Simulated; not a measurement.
# GaAs+ (quartet): one geometry, many settings at distance Ga1–As2 = 2.128 Å

Aim: run GaAs+ (quartet) at one geometry under a spread of methods and options, and see what each costs and gives.

Program: an electronic-structure code, Gaussian basis. Level of theory: the settings change from run to run. These are calculated values, not measurements.

18 further runs of the same task are left out: 1 for a known fault of the program, 15 that didn't finish, 2 set aside as unsound or not needed. Runs told in other sessions of the task aren't counted.

### 1 The geometry

The geometry derives from a PBE0/def2-TZVP stationary point (not a proven minimum). One bond is set to the value named and the two fragments are kept rigid. No spin-orbit coupling is included. The filled d shell of Ga, As may be among the frozen orbitals whatever the setting's name suggests.

2 atoms, charge 1, spin multiplicity 4.

Atoms are counted from 1 here; the program's logs count them from 0.

Bond lengths: Ga1–As2 2.128 Å.

Coordinates:

```
atom   x (Å)   y (Å)   z (Å)
 Ga1  0.0000  0.0000  0.0000
 As2  0.0000  0.0000  2.1280
```

### 2 BCCD(T) on ROHF/STO-3G

Contents of in.yaml:

```yaml
crystal:
  periodic: [false, false, false]
  atoms:
    - {symbol: Ga, position_ang: [0.000000, 0.000000, 0.000000]}
    - {symbol: As, position_ang: [0.000000, 0.000000, 2.128000]}
basis:
  gaussian: {orbitals: STO-3G}
total_charge: 1
magnetization: {spin_polarized: false, initial_magnetization: 3}
correlation: {method: bccd_t, electrons: valence}
scf: {lower_state_search: off}
```

Launch:

```bash
dft run in.yaml --threads 1 --pin off --events-out ev --progress --plain --max-ram 2393MiB
```

What it wrote, shortened:

```text
Functional definition: HF
  name "HF"
  cite "Fock, Z. Phys. 61, 126 (1930) doi:10.1007/BF01340294"
  parent pbe
[...]
347 factors; integrals over basis functions are off by at most 3.0e-5 eV
[...]
mean field -111839.41855043 eV, -4110.0228242475 hartree, gradient 2.3e-6 eV, S^2 3.750000; 0 other end points of the search recorded, 0 dependent functions left out
18 core orbitals not correlated: weight in the atoms' cores, before any rotation towards them, 0.999 or more for the frozen orbitals, at most 0.000 for the correlated occupied ones
reference -111839.41855043 eV, -4110.0228242475 hartree; 15, 12 occupied and 3, 6 virtual orbitals, 347 factors
second order -1.08697163 eV of doubles, -0.01028106 eV of singles
cycle   1  -1.39139043 eV  change   -2.9e-1 eV  update   7.1e-2
[...]
cycle  30  -1.63399015 eV  change    1.1e-5 eV  update   2.1e-5
perturbative correction -0.11447364 eV, -0.0042068286 hartree
Total energy: -111841.16701421 eV, -4110.0870791065 hartree
Checks for a lower state left out: stability, starts, cluster_reference, orbital_swaps, neighbouring_geometries, increment
```

Run time: 0.87 s. Hardware: 1 thread of Arm Neoverse V1, shared host.

From the report: correlation -1.7485 eV; largest double amplitude 0.19.

### 3 NEVPT2(7,8)/6-31G

Contents of in.yaml:

```yaml
crystal:
  periodic: [false, false, false]
  atoms:
    - {symbol: Ga, position_ang: [0.000000, 0.000000, 0.000000]}
    - {symbol: As, position_ang: [0.000000, 0.000000, 2.128000]}
basis:
  gaussian: {orbitals: 6-31G}
total_charge: 1
magnetization: {spin_polarized: false, initial_magnetization: 3}
correlation: {method: sc_nevpt2, electrons: outside_noble_gas, active_space: {window: {electrons: 7, orbitals: 8}}}
accuracy: high
```

Same command.

What it wrote:

```text
Functional definition: HF
  name "HF"
  cite "Fock, Z. Phys. 61, 126 (1930) doi:10.1007/BF01340294"
  parent pbe
  exchange = exact_x
  correlation = 0
851 factors; integrals over basis functions are off by at most 1.5e-8 eV
mean field evaluation 1: about -113103.2240 eV, gradient 9.4e0 eV
mean field evaluation 2: about -113103.2740 eV, gradient 9.5e0 eV
mean field evaluation 4: about -113103.6993 eV, gradient 1.3e0 eV
mean field evaluation 8: about -113103.7176 eV, gradient 2.3e-1 eV
mean field evaluation 16: about -113103.7218 eV, gradient 2.7e-8 eV
mean field -113103.72180871 eV, -4156.4851120138 hartree, gradient 2.8e-8 eV, S^2 3.750000; 0 other end points of the search recorded, 0 dependent functions left out
reference -113103.72180871 eV, -4156.4851120138 hartree; 33, 30 occupied and 25, 28 virtual orbitals, 851 factors
state -113104.94433660 eV, -4156.5300390851 hartree
state -113104.94433660 eV, -4156.5300390851 hartree; corrected -113105.46070817 eV, -4156.5490153903 hartree
Total energy: -113105.46070817 eV, -4156.5490153903 hartree
```

Wall time 6.5 s (1 thread of Arm Neoverse V1, shared host).

From the report: 400 determinants; active occupations 1.99, 1.93, 1.00, 0.99, 0.99, 0.04, 0.04, 0.02.

### 4 NEVPT2(3,6)/cc-pVDZ

Contents of in.yaml:

```yaml
crystal:
  periodic: [false, false, false]
  atoms:
    - {symbol: Ga, position_ang: [0.000000, 0.000000, 0.000000]}
    - {symbol: As, position_ang: [0.000000, 0.000000, 2.128000]}
basis:
  gaussian: {orbitals: cc-pVDZ}
total_charge: 1
magnetization: {spin_polarized: false, initial_magnetization: 3}
correlation: {method: sc_nevpt2, electrons: valence, active_space: {window: {electrons: 3, orbitals: 6}}}
output: {forces: true}
```

Launched as before.

What it wrote, shortened:

```text
Functional definition: HF
  name "HF"
  cite "Fock, Z. Phys. 61, 126 (1930) doi:10.1007/BF01340294"
  parent pbe
[...]
650 factors; integrals over basis functions are off by at most 8.0e-4 eV
[...]
mean field -113120.51941927 eV, -4157.1024128163 hartree, gradient 6.3e-6 eV, S^2 3.750000; 0 other end points of the search recorded, 0 dependent functions left out
reference -113120.51941927 eV, -4157.1024128163 hartree; 33, 30 occupied and 21, 24 virtual orbitals, 650 factors
state -113120.66988895 eV, -4157.1079424751 hartree
state -113120.66988895 eV, -4157.1079424751 hartree; corrected -113124.11201983 eV, -4157.2344384516 hartree
[...]
Total energy: -113124.11201983 eV, -4157.2344384516 hartree
Atom 0 at     0.000000     0.000000     0.000000 Å, force     0.000000     0.000000    -5.783739 eV/Å
Atom 1 at     0.000000     0.000000     2.128000 Å, force    -0.000000    -0.000000     5.783739 eV/Å
Dipole moment:    -0.000000    -0.000000    -0.337271 e Å
```

Wall time 5.5 s (1 thread of Arm Neoverse V1, shared host).

From the report: 8 determinants; active occupations 1.00, 0.99, 0.99, 0.01, 0.01, 0.00.

### 5 MP2 on ROHF/cc-pVDZ

Contents of in.yaml:

```yaml
crystal:
  periodic: [false, false, false]
  atoms:
    - {symbol: Ga, position_ang: [0.000000, 0.000000, 0.000000]}
    - {symbol: As, position_ang: [0.000000, 0.000000, 2.128000]}
basis:
  gaussian: {orbitals: cc-pVDZ, point_charges: [{charge: 1.00, position_ang: [4.702, -0.439, -0.021]}]}
total_charge: 1
magnetization: {spin_polarized: false, initial_magnetization: 3}
correlation: {method: mp2, electrons: outside_noble_gas}
accuracy: high
output: {forces: true}
```

Same command.

What it wrote, shortened:

```text
Functional definition: HF
  name "HF"
  cite "Fock, Z. Phys. 61, 126 (1930) doi:10.1007/BF01340294"
  parent pbe
[...]
1033 factors; integrals over basis functions are off by at most 4.5e-9 eV
[...]
mean field -113117.60409784 eV, -4156.9952767295 hartree, gradient 6.0e-8 eV, S^2 3.750000; 0 other end points of the search recorded, 0 dependent functions left out
28 core orbitals not correlated: weight in the atoms' cores, before any rotation towards them, 0.993 or more for the frozen orbitals, at most 0.006 for the correlated occupied ones
reference -113117.60409784 eV, -4156.9952767295 hartree; 5, 2 occupied and 21, 24 virtual orbitals, 1033 factors
second order -2.48187013 eV of doubles, -0.07927138 eV of singles
[...]
Total energy: -113120.16523934 eV, -4157.0893969439 hartree
Atom 0 at     0.000000     0.000000     0.000000 Å, force    -0.352485     0.032910    -6.289147 eV/Å
Atom 1 at     0.000000     0.000000     2.128000 Å, force    -0.178738     0.016688     6.372411 eV/Å
Dipole moment:    -0.200618     0.018731    -0.227927 e Å
```

It took 6.5 s on 1 thread of Arm Neoverse V1, shared host.

### 6 CCSD on ROHF/def2-mTZVP

Contents of in.yaml:

```yaml
crystal:
  periodic: [false, false, false]
  atoms:
    - {symbol: Ga, position_ang: [0.000000, 0.000000, 0.000000]}
    - {symbol: As, position_ang: [0.000000, 0.000000, 2.128000]}
basis:
  gaussian: {orbitals: def2-mTZVP}
total_charge: 1
magnetization: {spin_polarized: false, initial_magnetization: 3}
correlation: {method: ccsd, electrons: outside_noble_gas}
output: {forces: true}
```

Launched as before.

What it wrote, shortened:

```text
Functional definition: HF
  name "HF"
  cite "Fock, Z. Phys. 61, 126 (1930) doi:10.1007/BF01340294"
  parent pbe
[...]
702 factors; integrals over basis functions are off by at most 7.5e-4 eV
[...]
mean field -113122.04292239 eV, -4157.1584005231 hartree, gradient 2.5e-6 eV, S^2 3.750000; 1 other end points of the search recorded, 0 dependent functions left out
[...]
determinant -113122.04292239 eV, -4157.1584005231 hartree, with singles and doubles -113125.38736443 eV, -4157.2813065012 hartree
determinant -113119.05236072 eV, -4157.0484994088 hartree, with singles and doubles -113122.22604349 eV, -4157.1651300996 hartree
28 core orbitals not correlated: weight in the atoms' cores, before any rotation towards them, 0.993 or more for the frozen orbitals, at most 0.007 for the correlated occupied ones
reference -113122.04292239 eV, -4157.1584005231 hartree; 5, 2 occupied and 39, 42 virtual orbitals, 702 factors
second order -2.64344747 eV of doubles, -0.08275499 eV of singles
cycle   1  -3.31772748 eV  change   -1.3e-1 eV  update   1.6e-2
[...]
cycle  10  -3.32477261 eV  change   -9.4e-8 eV  update   1.2e-6
[...]
Total energy: -113125.36769500 eV, -4157.2805836630 hartree
Atom 0 at     0.000000     0.000000     0.000000 Å, force     0.000000    -0.000000    -6.195652 eV/Å
Atom 1 at     0.000000     0.000000     2.128000 Å, force     0.000000     0.000000     6.195652 eV/Å
Dipole moment:     0.000000    -0.000000    -0.300086 e Å
```

Run time: 7.5 s. Hardware: 1 thread of Arm Neoverse V1, shared host.

From the report: correlation -3.3248 eV; T1 0.032; largest double amplitude 0.06.

### 7 HF (ROHF)/def2-SVPD

Contents of in.yaml:

```yaml
crystal:
  periodic: [false, false, false]
  atoms:
    - {symbol: Ga, position_ang: [0.000000, 0.000000, 0.000000]}
    - {symbol: As, position_ang: [0.000000, 0.000000, 2.128000]}
basis:
  gaussian: {orbitals: def2-SVPD}
total_charge: 1
magnetization: {spin_polarized: false, initial_magnetization: 3}
hamiltonian: {xc: hf}
output: {forces: true, orbitals: {seedname: orbitals}}
```

Same command.

What it wrote:

```text
Functional definition: HF
  name "HF"
  cite "Fock, Z. Phys. 61, 126 (1930) doi:10.1007/BF01340294"
  parent pbe
  exchange = exact_x
  correlation = 0
720 factors; integrals over basis functions are off by at most 7.8e-4 eV
mean field evaluation 1: about -113107.4396 eV, gradient 9.5e0 eV
mean field evaluation 2: about -113107.4464 eV, gradient 9.4e0 eV
mean field evaluation 4: about -113107.8383 eV, gradient 1.3e0 eV
mean field evaluation 8: about -113107.8730 eV, gradient 1.5e-1 eV
mean field evaluation 16: about -113107.8746 eV, gradient 2.0e-5 eV
mean field -113107.87458951 eV, -4156.6377238935 hartree, gradient 2.0e-5 eV, S^2 3.750000; 0 other end points of the search recorded, 0 dependent functions left out
the calculation of the forces begins
reference -113107.87458951 eV, -4156.6377238935 hartree; 33, 30 occupied and 43, 46 virtual orbitals, 720 factors
Total energy: -113107.87458951 eV, -4156.6377238935 hartree
Atom 0 at     0.000000     0.000000     0.000000 Å, force     0.000000    -0.000000    -5.624769 eV/Å
Atom 1 at     0.000000     0.000000     2.128000 Å, force    -0.000000     0.000000     5.624769 eV/Å
Dipole moment:    -0.000000     0.000000    -0.446702 e Å
```

Run time: 1.7 s. Hardware: 1 thread of Arm Neoverse V1, shared host.

### 8 BCCD(T) on UHF/6-31G

Contents of in.yaml:

```yaml
crystal:
  periodic: [false, false, false]
  atoms:
    - {symbol: Ga, position_ang: [0.000000, 0.000000, 0.000000]}
    - {symbol: As, position_ang: [0.000000, 0.000000, 2.128000]}
basis:
  gaussian: {orbitals: 6-31G}
total_charge: 1
magnetization: {spin_polarized: true, initial_magnetization: 3}
correlation: {method: bccd_t, electrons: outside_noble_gas}
scf: {lower_state_search: off}
```

Same command.

What it wrote, shortened:

```text
Functional definition: HF
  name "HF"
  cite "Fock, Z. Phys. 61, 126 (1930) doi:10.1007/BF01340294"
  parent pbe
[...]
503 factors; integrals over basis functions are off by at most 4.5e-4 eV
[...]
mean field -113103.86774500 eV, -4156.4904750738 hartree, gradient 4.9e-6 eV, S^2 3.771003; 0 other end points of the search recorded, 0 dependent functions left out
28 core orbitals not correlated: weight in the atoms' cores, before any rotation towards them, 0.986 or more for the frozen orbitals, at most 0.011 for the correlated occupied ones
reference -113103.86774500 eV, -4156.4904750738 hartree; 5, 2 occupied and 25, 28 virtual orbitals, 503 factors
second order -1.21027257 eV of doubles, -0.00000000 eV of singles
cycle   1  -1.49513302 eV  change   -2.8e-1 eV  update   6.9e-2
[...]
cycle  11  -1.67980762 eV  change    3.0e-6 eV  update   3.2e-6
perturbative correction -0.04758234 eV, -0.0017486188 hartree
Total energy: -113105.59513497 eV, -4156.5539554841 hartree
Checks for a lower state left out: stability, starts, cluster_reference, orbital_swaps, neighbouring_geometries, increment
```

Wall time 1.3 s (1 thread of Arm Neoverse V1, shared host).

From the report: ⟨S²⟩ of the determinant 3.771 (pure quartet: 3.75); correlation -1.7274 eV; largest double amplitude 0.07.

### 9 CCSD(T) on ROHF/cc-pVDZ

Contents of in.yaml:

```yaml
crystal:
  periodic: [false, false, false]
  atoms:
    - {symbol: Ga, position_ang: [0.000000, 0.000000, 0.000000]}
    - {symbol: As, position_ang: [0.000000, 0.000000, 2.128000]}
basis:
  gaussian: {orbitals: cc-pVDZ}
total_charge: 1
magnetization: {spin_polarized: false, initial_magnetization: 3}
hamiltonian: {pseudopotentials: {relativity: scalar}}
correlation: {method: ccsd_t, electrons: outside_noble_gas}
output: {forces: true}
```

Same command.

What it wrote, shortened:

```text
Functional definition: HF
  name "HF"
  cite "Fock, Z. Phys. 61, 126 (1930) doi:10.1007/BF01340294"
  parent pbe
[...]
655 factors; integrals over basis functions are off by at most 8.0e-4 eV
[...]
mean field -114057.79239773 eV, -4191.5465594681 hartree, gradient 2.4e-6 eV, S^2 3.750000; 1 other end points of the search recorded, 0 dependent functions left out
[...]
determinant -114057.79239773 eV, -4191.5465594681 hartree, with singles and doubles -114060.95577851 eV, -4191.6628115674 hartree
determinant -114054.55521051 eV, -4191.4275950319 hartree, with singles and doubles -114057.60545295 eV, -4191.5396893741 hartree
28 core orbitals not correlated: weight in the atoms' cores, before any rotation towards them, 0.993 or more for the frozen orbitals, at most 0.007 for the correlated occupied ones
reference -114057.79239773 eV, -4191.5465594681 hartree; 5, 2 occupied and 21, 24 virtual orbitals, 655 factors
second order -2.46406124 eV of doubles, -0.08310009 eV of singles
cycle   1  -3.16360188 eV  change   -2.2e-4 eV  update   6.7e-4
[...]
cycle   8  -3.16379740 eV  change    5.9e-7 eV  update   4.1e-7
perturbative correction -0.10060183 eV, -0.0036970491 hartree
[...]
Total energy: -114061.05679696 eV, -4191.6665239270 hartree
Relativity: scalar
Atom 0 at     0.000000     0.000000     0.000000 Å, force     0.000000     0.000000    -6.103496 eV/Å
Atom 1 at     0.000000     0.000000     2.128000 Å, force     0.000000     0.000000     6.103496 eV/Å
Dipole moment:    -0.000000     0.000000    -0.279039 e Å
```

Run time: 4.6 s. Hardware: 1 thread of Arm Neoverse V1, shared host.

From the report: correlation -3.2644 eV; T1 0.030; largest double amplitude 0.06.

### 10 BCCD(T) on UHF/cc-pVDZ

Contents of in.yaml:

```yaml
crystal:
  periodic: [false, false, false]
  atoms:
    - {symbol: Ga, position_ang: [0.000000, 0.000000, 0.000000]}
    - {symbol: As, position_ang: [0.000000, 0.000000, 2.128000]}
basis:
  gaussian: {orbitals: cc-pVDZ}
total_charge: 1
magnetization: {spin_polarized: true, initial_magnetization: 3}
correlation: {method: bccd_t, electrons: outside_noble_gas}
output: {forces: true}
```

The command is unchanged.

What it wrote, shortened:

```text
Functional definition: HF
  name "HF"
  cite "Fock, Z. Phys. 61, 126 (1930) doi:10.1007/BF01340294"
  parent pbe
[...]
650 factors; integrals over basis functions are off by at most 8.0e-4 eV
[...]
mean field -113120.67502155 eV, -4157.1081310944 hartree, gradient 2.1e-6 eV, S^2 3.768259; 1 other end points of the search recorded, 0 dependent functions left out
determinant -113120.67502155 eV, -4157.1081310944 hartree, with singles and doubles -113123.70145318 eV, -4157.2193504054 hartree
determinant -113117.59179143 eV, -4156.9948244774 hartree, with singles and doubles -113120.54147209 eV, -4157.1032232424 hartree
28 core orbitals not correlated: weight in the atoms' cores, before any rotation towards them, 0.993 or more for the frozen orbitals, at most 0.006 for the correlated occupied ones
reference -113120.67502155 eV, -4157.1081310944 hartree; 5, 2 occupied and 21, 24 virtual orbitals, 650 factors
second order -2.37596267 eV of doubles, -0.00000000 eV of singles
cycle   1  -3.02522842 eV  change    1.2e-3 eV  update   9.7e-3
[...]
cycle  10  -3.02369433 eV  change    8.0e-8 eV  update   8.3e-7
perturbative correction -0.09947992 eV, -0.0036558195 hartree
[...]
Total energy: -113123.79819579 eV, -4157.2229056309 hartree
Atom 0 at     0.000000     0.000000     0.000000 Å, force    -0.000000     0.000000    -6.320770 eV/Å
Atom 1 at     0.000000     0.000000     2.128000 Å, force    -0.000000     0.000000     6.320770 eV/Å
Dipole moment:     0.000000    -0.000000    -0.294099 e Å
```

Wall time 4.8 s (1 thread of Arm Neoverse V1, shared host).

From the report: ⟨S²⟩ of the determinant 3.768 (pure quartet: 3.75); correlation -3.1232 eV; largest double amplitude 0.06.

### 11 The runs in one table

Where basis and cores are those of an earlier FCI/cc-pVDZ run (-113123.8079 eV), and the records show the same count of frozen orbitals and kind of state, the miss against it is given; a blank cell means that this couldn't be shown.

```
                                      level         correlated  functions   energy (eV)  from FCI (meV)    time
                     BCCD(T) on ROHF/STO-3G            valence         36  -111841.1670                  0.87 s
                          NEVPT2(7,8)/6-31G  outside noble gas         58  -113105.4607                   6.5 s
                        NEVPT2(3,6)/cc-pVDZ            valence         54  -113124.1120                   5.5 s
MP2 on ROHF/cc-pVDZ (beside a point charge)  outside noble gas         54  -113120.1652                   6.5 s
                    CCSD on ROHF/def2-mTZVP  outside noble gas         72  -113125.3677                   7.5 s
                        HF (ROHF)/def2-SVPD                            76  -113107.8746                   1.7 s
                       BCCD(T) on UHF/6-31G  outside noble gas         58  -113105.5951                   1.3 s
   CCSD(T) on ROHF/cc-pVDZ (relativity set)  outside noble gas         54  -114061.0568                   4.6 s
                     BCCD(T) on UHF/cc-pVDZ  outside noble gas         54  -113123.7982             9.7   4.8 s
```

### 12 Outcome

```
quantity                           value
    runs                               9
quickest  BCCD(T) on ROHF/STO-3G, 0.87 s
 slowest  CCSD on ROHF/def2-mTZVP, 7.5 s
```

What this shows: Total energies in different bases, with other cores or another treatment of relativity can't be set against each other. «valence» and «outside noble gas» are the program's key words; the logs give how many orbitals each freezes, and for Ga to Kr the 3d shell needn't follow the word's plain sense. CCSD on ROHF/def2-mTZVP took 9 times as long as BCCD(T) on ROHF/STO-3G; the jobs differ in more than the method.
